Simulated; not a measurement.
# YSbS5: from a guess to a relaxed structure, part 3 of 4

Aim: relax a trial structure of YSbS5 and see where it ends.

DFT PBE, scalar-relativistic, plane waves, PAW.

### Step 4. Full relaxation

The end of the coarse run is made exact in the group found at a tolerance of 0.06 Å and reduced to its primitive cell.

The input, input.yaml:

```yaml
crystal:
  lattice:
    - [3.8377406721, 0.0, 0.0]
    - [0.0, 3.8377406721, 0.0]
    - [0.0, 0.0, 11.5415791566]
  atoms:
    - { symbol: "Y", position: [0.0, 0.0, 0.5] }
    - { symbol: Sb, position: [0.5, 0.5, 0.0] }
    - { symbol: S, position: [0.0, 0.0, 0.0] }
    - { symbol: S, position: [0.5, 0.0, 0.6732791579] }
    - { symbol: S, position: [0.0, 0.5, 0.6732791579] }
    - { symbol: S, position: [0.5, 0.0, 0.3267208421] }
    - { symbol: S, position: [0.0, 0.5, 0.3267208421] }
basis:
  ecutwfc: 420
kpoints:
  mp_grid: { grid: [10, 10, 4] }
hamiltonian:
  xc: pbe
scf:
  occupations: { method: gaussian, width: 0.1 }
output:
  forces: true
  stress: true
  eigenvalues: true
  write_density: true
  write_potential: true
  elf: true
  volumetric_format: npy
relax:
  adjacent_minimum: "off"
  f_tol: 0.01
  max_steps: 80
  cell: { stress_tol: 0.05 }
```

Run with:

```console
$ dft run input.yaml --threads 1 --pin off --max-ram 2048MiB --backend cpu --events-out ev --progress --plain --runs-dir out
```

What it wrote:

```text
Warning: RAYON_NUM_THREADS=1 ignored (pool sized by the plan → 1); use --threads N
Engine: dft, x86_64-unknown-linux-gnu
Pseudopotentials: kind: paw
Pseudopotential: Y, paw, valence charge 11, recommended cutoff 420 eV (normal), Y.paw
Pseudopotential: Sb, paw, valence charge 15, recommended cutoff 420 eV (normal), Sb.paw
Pseudopotential: S, paw, valence charge 6, recommended cutoff 420 eV (normal), S.paw
Functional definition: PBE
  parameter kappa = 0.804
  parameter beta = 0.06672455060314922
  exchange = pbe_x(kappa = kappa, mu = beta*pi^2/3)
  correlation = pbe_c(beta = beta)
Crystal: 7 atoms, lattice volume = 169.987 Å³
Basis set: ecut = 420 eV, 3367 PW (Γ), exchange–correlation on 54×54×160 points (8 copies of the dense FFT grid, shifted against one another)
Bands: 35, of which v1, the nominal top of the filled ones, is band 28 counted from 1 (27 counted from 0)
Symmetry: 16 space group operations
Space group: P4/mmm (ITA 123), of the structure as read, at distance tolerance 5.5e-5 Å
k-points: 63 of 400
Non-local potential: Y, projectors of the file, l = 0: 3, l = 1: 2, l = 2: 2, l = 3: 1
Non-local potential: Sb, projectors of the file, l = 0: 2, l = 1: 2, l = 2: 2, l = 3: 2
Non-local potential: S, projectors of the file, l = 0: 2, l = 1: 2, l = 2: 2
PAW form: soft (Blöchl's): semilocal exchange-correlation on the pseudo side does not see the compensation charge
PAW one-centre angular grid: Y, 590 points (default); XC on 64 Gauss nodes
PAW one-centre angular grid: Sb, 590 points (default); XC on 64 Gauss nodes
PAW one-centre angular grid: S, 110 points (default); XC on 64 Gauss nodes
Initial density: superposition of atomic densities (neutral atoms: chi_scale 0, normalization atom), corrected by the library's trained network
Initial wavefunctions: pseudopotential atomic-orbital guess
Functional: x = pbe(κ = 0.804, μ = 0.2195149727645171), c = pbe(β = 0.06672455060314922)
SCF iter   1: F=—  HF=-14845.889169 eV  |F-HF|=—  |Δ(HF+E_count)|=         —  Δρ=3.10e-3  dr2=5.86e-2  ethr=1.77e-3  ⟨swp⟩=6.6  Hψ=9484  notcnv=0
preconditioner: auto → Kerker (q_TF=auto, 2.267 Å⁻¹)  [metal: Δε(μ)=0.022 eV  Ē_g=7.977 eV  σ=0.100 eV  W_gap=0.13  n_scr=28 (ndim 8)  ℏωp=17.6 eV  f_vac=0.007  D(μ)=4.14/eV (n_scr^D=26)]
SCF iter   2: F=—  HF=-14845.882569 eV  |F-HF|=—  |Δ(HF+E_count)|=   6.60e-3  Δρ=1.88e-3  dr2=1.79e-2  ethr=1.05e-4  ⟨swp⟩=1.3  Hψ=2740  notcnv=0  defer=2
SCF iter   3: F=—  HF=-14845.879368 eV  |F-HF|=—  |Δ(HF+E_count)|=   3.20e-3  Δρ=5.68e-4  dr2=4.11e-3  ethr=3.20e-5  ⟨swp⟩=2.0  Hψ=2786  notcnv=0  defer=2
SCF iter   4: F=—  HF=-14845.878911 eV  |F-HF|=—  |Δ(HF+E_count)|=   4.57e-4  Δρ=2.45e-4  dr2=2.56e-4  ethr=7.34e-6  ⟨swp⟩=1.2  Hψ=2111  notcnv=0  defer=2
SCF iter   5: F=—  HF=-14845.878918 eV  |F-HF|=—  |Δ(HF+E_count)|=   7.67e-6  Δρ=1.17e-4  dr2=5.16e-5  ethr=4.57e-7  ⟨swp⟩=2.0  Hψ=3079  notcnv=0  defer=2
SCF iter   6: F=—  HF=-14845.879190 eV  |F-HF|=—  |Δ(HF+E_count)|=   2.72e-4  Δρ=3.57e-5  dr2=8.19e-6  ethr=9.21e-8  ⟨swp⟩=2.1  Hψ=2975  notcnv=0  defer=2
SCF iter   7: F=—  HF=-14845.879192 eV  |F-HF|=—  |Δ(HF+E_count)|=   1.91e-6  Δρ=1.06e-5  dr2=6.61e-7  ethr=1.46e-8  ⟨swp⟩=2.0  Hψ=2914  notcnv=0  defer=2
SCF iter   8: F=—  HF=-14845.879192 eV  |F-HF|=—  |Δ(HF+E_count)|=   1.85e-7  Δρ=2.85e-6  dr2=1.14e-7  ethr=1.79e-10  ⟨swp⟩=13.4  Hψ=16802  notcnv=0
SCF iter   9: F=-14845.879192 eV  HF=-14845.879192 eV  |F-HF|=1.12e-8  |Δ(HF+E_count)|=   1.21e-9  Δρ=1.47e-6  dr2=1.84e-8  ethr=1.79e-10  ⟨swp⟩=7.9  Hψ=12505  notcnv=0
SCF 1 converged in 9 iterations: F = -14845.879192 eV  dr2 = 1.84e-8
relax step   1: F+E_penalty+E_count = -14845.87919221 eV  Δ(F+E_penalty+E_count) = +0.000e0 eV  max|allowed force component| = 1.230e-2 eV/Å  Δτ_max = 0.0000 Å  P = +0.138 GPa  Ω = 169.987 Å³  (9 SCF iters, dr2 threshold 1.00e-7 eV, accepted)
Crystal: 7 atoms, lattice volume = 171.229 Å³
Basis set: ecut = 420 eV, 3383 PW (Γ), exchange–correlation on 54×54×160 points (8 copies of the dense FFT grid, shifted against one another)
Initial density: handed on by an earlier stage of this run
Initial wavefunctions: those handed on with the density
iter 1 solved again at ethr=4.58e-5 eV; its pass at ethr=3.10e-3 eV (dr2=2.57e-2 eV) is discarded
SCF iter   1: F=—  HF=-14845.881818 eV  |F-HF|=—  |Δ(HF+E_count)|=         —  Δρ=1.12e-3  dr2=2.54e-2  ethr=4.58e-5  ⟨swp⟩=1.2  Hψ=10880  notcnv=0
preconditioner: auto → Kerker (q_TF=auto, 2.265 Å⁻¹)  [metal: Δε(μ)=0.004 eV  Ē_g=7.957 eV  σ=0.100 eV  W_gap=0.02  n_scr=28 (ndim 8)  ℏωp=17.5 eV  f_vac=0.006  D(μ)=3.70/eV (n_scr^D=26)]
SCF iter   2: F=—  HF=-14845.880498 eV  |F-HF|=—  |Δ(HF+E_count)|=   1.32e-3  Δρ=4.65e-4  dr2=5.44e-3  ethr=4.54e-5  ⟨swp⟩=1.0  Hψ=2205  notcnv=0
SCF iter   3: F=—  HF=-14845.880064 eV  |F-HF|=—  |Δ(HF+E_count)|=   4.34e-4  Δρ=1.80e-4  dr2=9.68e-4  ethr=9.72e-6  ⟨swp⟩=1.0  Hψ=2205  notcnv=0
SCF iter   4: F=—  HF=-14845.879978 eV  |F-HF|=—  |Δ(HF+E_count)|=   8.59e-5  Δρ=9.74e-5  dr2=7.06e-5  ethr=1.73e-6  ⟨swp⟩=1.0  Hψ=2205  notcnv=0
SCF iter   5: F=—  HF=-14845.880187 eV  |F-HF|=—  |Δ(HF+E_count)|=   2.09e-4  Δρ=3.60e-5  dr2=8.80e-6  ethr=1.26e-7  ⟨swp⟩=2.0  Hψ=2864  notcnv=0
SCF iter   6: F=—  HF=-14845.880188 eV  |F-HF|=—  |Δ(HF+E_count)|=   7.93e-7  Δρ=1.26e-5  dr2=6.71e-7  ethr=1.57e-8  ⟨swp⟩=2.0  Hψ=3113  notcnv=0
SCF iter   7: F=-14845.880188 eV  HF=-14845.880188 eV  |F-HF|=6.63e-9  |Δ(HF+E_count)|=   2.06e-7  Δρ=4.23e-6  dr2=8.56e-8  ethr=3.98e-10  ⟨swp⟩=10.7  Hψ=15718  notcnv=0
SCF 2 converged in 7 iterations: F = -14845.880188 eV  dr2 = 8.56e-8
relax step   2: F+E_penalty+E_count = -14845.88018784 eV  Δ(F+E_penalty+E_count) = -9.956e-4 eV  max|allowed force component| = 2.908e-2 eV/Å  Δτ_max = 0.0065 Å  P = -0.068 GPa  Ω = 171.229 Å³  energy of the carried Pulay correction = -7.627e-5 eV  (7 SCF iters, dr2 threshold 2.23e-7 eV, accepted)
Crystal: 7 atoms, lattice volume = 172.999 Å³
Basis set: ecut = 420 eV, 3439 PW (Γ), exchange–correlation on 54×54×160 points (8 copies of the dense FFT grid, shifted against one another)
iter 1 solved again at ethr=9.01e-5 eV; its pass at ethr=3.10e-3 eV (dr2=5.05e-2 eV) is discarded
SCF iter   1: F=—  HF=-14845.885110 eV  |F-HF|=—  |Δ(HF+E_count)|=         —  Δρ=2.02e-3  dr2=5.20e-2  ethr=9.01e-5  ⟨swp⟩=1.1  Hψ=9984  notcnv=0
preconditioner: auto → LDOS  [metal: Δε(μ)=0.000 eV  Ē_g=7.952 eV  σ=0.100 eV  W_gap=0.00  n_scr=28 (ndim 8)  ℏωp=17.4 eV  f_vac=0.011  D(μ)=3.51/eV (n_scr^D=18)  β→1.0]
SCF iter   2: F=—  HF=-14845.884030 eV  |F-HF|=—  |Δ(HF+E_count)|=   1.08e-3  Δρ=1.33e-3  dr2=1.44e-2  ethr=9.01e-5  ⟨swp⟩=2.0  Hψ=2966  notcnv=0
SCF iter   3: F=—  HF=-14845.881396 eV  |F-HF|=—  |Δ(HF+E_count)|=   2.63e-3  Δρ=2.68e-4  dr2=1.28e-3  ethr=2.56e-5  ⟨swp⟩=2.0  Hψ=2991  notcnv=0
SCF iter   4: F=—  HF=-14845.881288 eV  |F-HF|=—  |Δ(HF+E_count)|=   1.08e-4  Δρ=8.54e-5  dr2=8.83e-5  ethr=2.28e-6  ⟨swp⟩=1.6  Hψ=2374  notcnv=0
SCF iter   5: F=—  HF=-14845.881369 eV  |F-HF|=—  |Δ(HF+E_count)|=   8.07e-5  Δρ=2.54e-5  dr2=3.32e-6  ethr=1.58e-7  ⟨swp⟩=1.3  Hψ=2295  notcnv=0
SCF iter   6: F=—  HF=-14845.881370 eV  |F-HF|=—  |Δ(HF+E_count)|=   1.59e-6  Δρ=8.02e-6  dr2=2.08e-7  ethr=5.93e-9  ⟨swp⟩=2.0  Hψ=3194  notcnv=0
SCF iter   7: F=-14845.881370 eV  HF=-14845.881370 eV  |F-HF|=7.39e-10  |Δ(HF+E_count)|=   1.27e-8  Δρ=2.02e-6  dr2=9.34e-9  ethr=9.44e-11  ⟨swp⟩=9.6  Hψ=14402  notcnv=0
SCF 3 converged in 7 iterations: F = -14845.881370 eV  dr2 = 9.34e-9
relax step   3: F+E_penalty+E_count = -14845.88137040 eV  Δ(F+E_penalty+E_count) = -1.183e-3 eV  max|allowed force component| = 1.161e-2 eV/Å  Δτ_max = 0.0217 Å  P = -0.086 GPa  Ω = 172.999 Å³  energy of the carried Pulay correction = -1.840e-4 eV  (7 SCF iters, dr2 threshold 5.28e-8 eV, accepted)
Crystal: 7 atoms, lattice volume = 174.333 Å³
Basis set: ecut = 420 eV, 3423 PW (Γ), exchange–correlation on 54×54×160 points (8 copies of the dense FFT grid, shifted against one another)
iter 1 solved again at ethr=8.46e-5 eV; its pass at ethr=3.10e-3 eV (dr2=4.74e-2 eV) is discarded
SCF iter   1: F=—  HF=-14845.885136 eV  |F-HF|=—  |Δ(HF+E_count)|=         —  Δρ=1.93e-3  dr2=4.89e-2  ethr=8.46e-5  ⟨swp⟩=1.4  Hψ=10441  notcnv=0
preconditioner: auto → LDOS  [metal: Δε(μ)=0.006 eV  Ē_g=7.961 eV  σ=0.100 eV  W_gap=0.03  n_scr=28 (ndim 8)  ℏωp=17.3 eV  f_vac=0.015  D(μ)=3.44/eV (n_scr^D=18)  β→1.0]
SCF iter   2: F=—  HF=-14845.883599 eV  |F-HF|=—  |Δ(HF+E_count)|=   1.54e-3  Δρ=1.11e-3  dr2=9.66e-3  ethr=8.46e-5  ⟨swp⟩=2.0  Hψ=2958  notcnv=0
SCF iter   3: F=—  HF=-14845.881907 eV  |F-HF|=—  |Δ(HF+E_count)|=   1.69e-3  Δρ=3.59e-4  dr2=2.03e-3  ethr=1.72e-5  ⟨swp⟩=2.0  Hψ=3037  notcnv=0
SCF iter   4: F=—  HF=-14845.881710 eV  |F-HF|=—  |Δ(HF+E_count)|=   1.97e-4  Δρ=1.22e-4  dr2=1.99e-4  ethr=3.62e-6  ⟨swp⟩=2.0  Hψ=2607  notcnv=0
SCF iter   5: F=—  HF=-14845.881696 eV  |F-HF|=—  |Δ(HF+E_count)|=   1.42e-5  Δρ=3.19e-5  dr2=6.72e-6  ethr=3.55e-7  ⟨swp⟩=1.3  Hψ=2351  notcnv=0
SCF iter   6: F=—  HF=-14845.881750 eV  |F-HF|=—  |Δ(HF+E_count)|=   5.45e-5  Δρ=8.08e-6  dr2=2.62e-7  ethr=1.20e-8  ⟨swp⟩=2.0  Hψ=3096  notcnv=0
SCF iter   7: F=-14845.881750 eV  HF=-14845.881750 eV  |F-HF|=1.27e-9  |Δ(HF+E_count)|=   2.14e-8  Δρ=1.68e-6  dr2=5.84e-9  ethr=6.42e-11  ⟨swp⟩=10.0  Hψ=14687  notcnv=0
SCF 4 converged in 7 iterations: F = -14845.881750 eV  dr2 = 5.84e-9
relax step   4: F+E_penalty+E_count = -14845.88175025 eV  Δ(F+E_penalty+E_count) = -3.798e-4 eV  max|allowed force component| = 1.227e-3 eV/Å  Δτ_max = 0.0197 Å  P = +0.040 GPa  Ω = 174.333 Å³  energy of the carried Pulay correction = -2.645e-4 eV  (7 SCF iters, dr2 threshold 3.59e-8 eV, accepted)
Crystal: 7 atoms, lattice volume = 174.504 Å³
Basis set: ecut = 420 eV, 3455 PW (Γ), exchange–correlation on 54×54×160 points (8 copies of the dense FFT grid, shifted against one another)
iter 1 solved again at ethr=2.10e-7 eV; its pass at ethr=3.10e-3 eV (dr2=1.18e-4 eV) is discarded
SCF iter   1: F=—  HF=-14845.881717 eV  |F-HF|=—  |Δ(HF+E_count)|=         —  Δρ=8.97e-5  dr2=1.17e-4  ethr=2.10e-7  ⟨swp⟩=1.7  Hψ=10289  notcnv=0
preconditioner: auto → LDOS  [metal: Δε(μ)=0.011 eV  Ē_g=7.958 eV  σ=0.100 eV  W_gap=0.06  n_scr=28 (ndim 8)  ℏωp=17.3 eV  f_vac=0.015  D(μ)=3.64/eV (n_scr^D=18)  β→1.0]
SCF iter   2: F=—  HF=-14845.881723 eV  |F-HF|=—  |Δ(HF+E_count)|=   5.81e-6  Δρ=9.71e-5  dr2=9.18e-5  ethr=2.10e-7  ⟨swp⟩=2.0  Hψ=3017  notcnv=0
SCF iter   3: F=—  HF=-14845.881759 eV  |F-HF|=—  |Δ(HF+E_count)|=   3.59e-5  Δρ=1.37e-5  dr2=2.80e-6  ethr=1.64e-7  ⟨swp⟩=2.0  Hψ=2974  notcnv=0
SCF iter   4: F=—  HF=-14845.881757 eV  |F-HF|=—  |Δ(HF+E_count)|=   1.39e-6  Δρ=1.86e-6  dr2=4.11e-8  ethr=5.00e-9  ⟨swp⟩=2.0  Hψ=3237  notcnv=0
SCF iter   5: F=-14845.881757 eV  HF=-14845.881757 eV  |F-HF|=3.78e-10  |Δ(HF+E_count)|=  6.17e-10  Δρ=6.35e-7  dr2=7.93e-10  ethr=1.26e-11  ⟨swp⟩=7.8  Hψ=12506  notcnv=0
SCF 5 converged in 5 iterations: F = -14845.881757 eV  dr2 = 7.93e-10
relax step   5: F+E_penalty+E_count = -14845.88175745 eV  Δ(F+E_penalty+E_count) = -7.206e-6 eV  max|allowed force component| = 8.190e-4 eV/Å  Δτ_max = 0.0009 Å  P = +0.002 GPa  Ω = 174.504 Å³  energy of the carried Pulay correction = -2.748e-4 eV  (5 SCF iters, dr2 threshold 7.06e-9 eV, accepted)
Initial wavefunctions: pseudopotential atomic-orbital guess (no wavefunctions were taken with the density)
iter 1 solved again at ethr=9.89e-8 eV; its pass at ethr=3.10e-3 eV (dr2=5.54e-5 eV) is discarded
SCF iter   1: F=—  HF=-14845.881974 eV  |F-HF|=—  |Δ(HF+E_count)|=         —  Δρ=1.61e-5  dr2=4.67e-8  ethr=9.89e-8  ⟨swp⟩=3.7  Hψ=15738  notcnv=0
preconditioner: auto → LDOS  [metal: Δε(μ)=0.007 eV  Ē_g=7.957 eV  σ=0.100 eV  W_gap=0.04  n_scr=28 (ndim 8)  ℏωp=17.3 eV  f_vac=0.015  D(μ)=3.64/eV (n_scr^D=18)  β→1.0]
SCF iter   2: F=—  HF=-14845.882030 eV  |F-HF|=—  |Δ(HF+E_count)|=   5.60e-5  Δρ=3.75e-6  dr2=2.36e-8  ethr=8.34e-11  ⟨swp⟩=2.8  Hψ=4603  notcnv=0
SCF iter   3: F=—  HF=-14845.882030 eV  |F-HF|=—  |Δ(HF+E_count)|=   6.37e-9  Δρ=8.63e-7  dr2=2.20e-9  ethr=4.21e-11  ⟨swp⟩=2.0  Hψ=3883  notcnv=0
SCF iter   4: F=—  HF=-14845.882030 eV  |F-HF|=—  |Δ(HF+E_count)|=   1.84e-9  Δρ=4.10e-7  dr2=1.46e-9  ethr=3.94e-12  ⟨swp⟩=2.2  Hψ=3260  notcnv=0
SCF iter   5: F=-14845.882030 eV  HF=-14845.882030 eV  |F-HF|=0.00e0  |Δ(HF+E_count)|=  1.67e-10  Δρ=1.24e-7  dr2=3.29e-11  ethr=1.00e-12  ⟨swp⟩=6.1  Hψ=12197  notcnv=0
SCF 6 converged in 5 iterations: F = -14845.882030 eV  dr2 = 3.29e-11
relax step   6: F+E_penalty+E_count = -14845.88203048 eV  Δ(F+E_penalty+E_count) = -2.730e-4 eV  max|allowed force component| = 8.075e-4 eV/Å  Δτ_max = 0.0000 Å  P = +0.002 GPa  Ω = 174.504 Å³  stress off target by 7.50e-3 GPa  SCF on the basis re-selected at this cell (its energy is not comparable with the rows above)  (5 SCF iters)
basis re-selected at this cell: Δ(F+E_penalty+E_count) = -2.730e-4 eV, ΔP = +0.000 GPa vs the last step (what re-selecting the basis moved, of the pressure what is left beyond the Pulay correction that the steps carried, after the strain that the cell walked since its last selection, with what the two solves' SCF thresholds leave and, on support functions, any second-order correction that the steps lacked; it is no measure of the basis error at this ecutwfc). This SCF's stress stands 7.50e-3 GPa from its target on what of the cell is left free (relax.cell.stress_tol is 5.00e-2 GPa) and its largest allowed force component is 8.07e-4 eV/Å (relax.f_tol is 1.00e-2 eV/Å): within both
SCF converged after 5 iterations
Free energy (F): -14845.882030 eV
Harris-Foulkes:  -14845.882030 eV  (|F-HF|=0.00e0)
Internal energy: -14845.863814 eV  (E = F + TS)
E sigma→0 (E₀):  -14845.872922 eV
Entropy (-TS):   -0.018217 eV (-2.602 meV/atom)
Fermi energy:    6.464286 eV
--- Per-component energies (eV) ---
  E_band       = -376.902722
  E_kinetic    = 1036.538136
  E_local      = -3406.645521  (includes V_loc(G=0)·N_el)
  E_nonlocal   = 555.661637
  E_hartree    = 1367.400681
  E_xc         = -794.274810
  E_vxc        = -728.275863  (∫ρ·V_xc dr)
  E_paw        = -10399.865321  (= ΣΔE_a)
  E_vpaw       = -568.982514  (= ΣTr[D̂ρ^β])
  E_aug_tail   = 0.000010  (compensation charges beyond the density's cutoff)
  E_ewald      = -3204.678626
  E_smearing   = -0.018217  (= −TS)
  E_closure    = -0.000000  (closes the sum)
  Σ components = -14845.882030   (vs F -14845.882030, Δ=0.00e0)
--- Forces (eV/Å), atoms counted from 1 ---
  atom   1  Y      0.00000000     0.00000000     0.00000000
  atom   2  Sb    -0.00000000    -0.00000000     0.00000000
  atom   3  S     -0.00000000     0.00000000     0.00000000
  atom   4  S     -0.00000000     0.00000000     0.00080747
  atom   5  S      0.00000000     0.00000000     0.00080747
  atom   6  S      0.00000000     0.00000000    -0.00080747
  atom   7  S     -0.00000000     0.00000000    -0.00080747
  max |Σ_I F_I| component: 8.67e-18 eV/Å
--- Stress (GPa, compression-positive) ---
       -0.000902      -0.000000       0.000000
       -0.000000      -0.000902       0.000000
        0.000000       0.000000       0.007497
  P = ⅓ Tr σ = 0.0019 GPa (0.019 kbar)
--- Band table (eV; the first three rows and the last of 63) ---
  k-point 0: bands = ["-35.9724", "-23.2031", "-23.1864", "-23.0534", "-23.0534", "-23.0295", "-16.1507", "-15.9611", "-15.9611", "-8.1733", "-7.8151", "-7.6976", "-3.7946", "-3.5884", "-0.3060", "1.5773", "1.8551", "1.8551", "2.2309", "2.2878", "2.2878", "2.4169", "2.4169", "3.5501", "4.4162", "6.1323", "6.9621", "7.7872", "7.7872", "8.0079", "8.2124", "8.2124", "10.0729", "10.1412", "10.4994"]
  k-point 1: bands = ["-35.9724", "-23.2031", "-23.1864", "-23.0534", "-23.0534", "-23.0295", "-16.1507", "-15.9611", "-15.9611", "-8.1686", "-7.8357", "-7.6814", "-3.7946", "-3.5885", "-0.3041", "1.4707", "1.8533", "1.8533", "2.2989", "2.2989", "2.4074", "2.4074", "2.4754", "3.3771", "4.4167", "6.1301", "6.9729", "7.7872", "7.7872", "8.0563", "8.2125", "8.2125", "10.1019", "10.1412", "10.6709"]
  k-point 2: bands = ["-35.9724", "-23.2031", "-23.1864", "-23.0534", "-23.0534", "-23.0295", "-16.1507", "-15.9611", "-15.9611", "-8.1636", "-7.8533", "-7.6686", "-3.7946", "-3.5885", "-0.3022", "1.3940", "1.8516", "1.8516", "2.3124", "2.3124", "2.3955", "2.3955", "2.8581", "3.0369", "4.4173", "6.1280", "6.9825", "7.7873", "7.7873", "8.1050", "8.2126", "8.2126", "10.1332", "10.1412", "10.8594"]
  k-point 62: bands = ["-35.9516", "-23.2049", "-23.1768", "-23.0572", "-23.0572", "-23.0160", "-16.1540", "-16.1540", "-16.0318", "-6.0882", "-5.9424", "-5.9424", "-5.7266", "-5.7266", "-2.0757", "-0.0844", "0.1510", "0.1510", "0.3766", "0.7016", "0.7131", "3.9062", "3.9062", "4.1774", "4.1774", "4.4546", "6.5507", "7.5341", "8.5079", "9.2077", "9.5606", "9.6027", "10.9546", "11.3711", "11.3711"]
--- Relaxed structure (5 steps of the walk, 5 accepted, 1 SCFs on fresh bases) ---
  F+E_penalty+E_count = -14845.88203048 eV   max|allowed force component| = 8.075e-4 eV/Å   (the final SCF, on the basis selected at the relaxed cell)
  cell:  # Å, volume = 174.5044 Å³
    - [3.836744356074679, -1.66783837444798e-35, 0.0]
    - [-1.66783837444798e-35, 3.836744356074679, 0.0]
    - [0.0, 0.0, 11.854427128092254]
  atoms:
    - { symbol: Y, position: [2.0387230580621358e-34, -4.3742931547981543e-35, 0.5000000000000001] }
    - { symbol: Sb, position: [0.5, 0.5, 0.0] }
    - { symbol: S, position: [1.6309784464497082e-34, 2.2123505712487458e-35, 0.0] }
    - { symbol: S, position: [0.5, 1.428226318147925e-35, 0.6690510063476429] }
    - { symbol: S, position: [-1.1997101072442563e-34, 0.5, 0.6690510063476429] }
    - { symbol: S, position: [0.5, -4.536718892940466e-36, 0.3309489936523574] }
    - { symbol: S, position: [-9.723140738450183e-35, 0.5, 0.3309489936523574] }
```

Run time: 2.8 min. Hardware: 1 thread of Intel Xeon Platinum 8259CL at 2.50GHz (Skylake/Cascade Lake), shared host; peak memory 0.68 GiB.

Step by step:

| step | E - E(step 1) (eV/cell) | largest force component (eV/Å) | pressure (GPa) | volume (Å³) |
| --- | --- | --- | --- | --- |
| 1 | 0.0000 | 0.0123 | 0.14 | 169.99 |
| 2 | -0.0010 | 0.0291 | -0.07 | 171.23 |
| 3 | -0.0022 | 0.0116 | -0.09 | 173.00 |
| 4 | -0.0026 | 0.0012 | 0.04 | 174.33 |
| 5 | -0.0026 | 0.0008 | 0.00 | 174.50 |
| 6 | -0.0028 | 0.0008 | 0.00 | 174.50 |

Step 1 is the start. Step 6 repeats the geometry before it on a plane-wave basis chosen anew for that cell, so its energy need not be comparable with the rows above.

|  | before | after | change |
| --- | --- | --- | --- |
| a (Å) | 3.838 | 3.837 | 0.0 % |
| b (Å) | 3.838 | 3.837 | 0.0 % |
| c (Å) | 11.542 | 11.854 | +2.7 % |
| volume (Å³/atom) | 24.28 | 24.93 | +2.7 % |
| shortest distance (Å) | 2.714 | 2.713 | 0.0 % |
| space group (0.01 Å) | P4/mmm | P4/mmm | same |

The run keeps the 16 symmetry operations of the start, so it could not have lowered the symmetry.

Density in a lattice plane of the grid's cell (edges 3.84 and 11.85 Å, at 0.000 of the third edge), which holds Y and S.

Ten even steps from '0' (-0.01 e/Å³) to '9' (3.26 e/Å³):
```
32100012
00000000
00000000
00000000
00011100
00133310
00131310
00022200
84100014
99200029
84100014
00022200
00131310
00133310
00011100
00000000
00000000
00000000
32100012
03100013
```
Columns run along the first of these edges and rows up along the second, over one cell in 8 and 20 even steps from the bottom left corner. Atoms in the plane (fractional): Y at (0.00, 0.50), S at (0.00, 0.00), S at (0.50, 0.67), S at (0.50, 0.33).

ELF in the same plane.

Ten even steps from ' ' (0.00) to '@' (0.95):
```
%%@@##::  ::##@@
%%%%==      ==%%
::..          ..
      --++--    
    ++@@@@@@++  
  ..##%%++%%##..
  ::##**  **##::
    ==@@@@@@==  
%%%%::==##==::%%
--%%**  ..  **%%
%%%%::==##==::%%
    ==@@@@@@==  
  ::##**  **##::
  ..##%%++%%##..
    ++@@@@@@++  
      --++--    
::..          ..
%%%%==      ==%%
%%@@##::  ::##@@
  ++%%--  --%%++
```
Columns run along the first of these edges and rows up along the second, over one cell in 8 and 20 even steps from the bottom left corner. Atoms in the plane (fractional): Y at (0.00, 0.50), S at (0.00, 0.00), S at (0.50, 0.67), S at (0.50, 0.33).

Both are smooth fields of the valence electrons: close to the nuclei they are not physical.

Outside the cores ELF peaks at 0.95 beside S, off the lines to its neighbours, 1.0 Å from S; 0.77 beside Sb, off the lines to its neighbours, 1.4 Å from Sb.

[end of part 3 of 4]
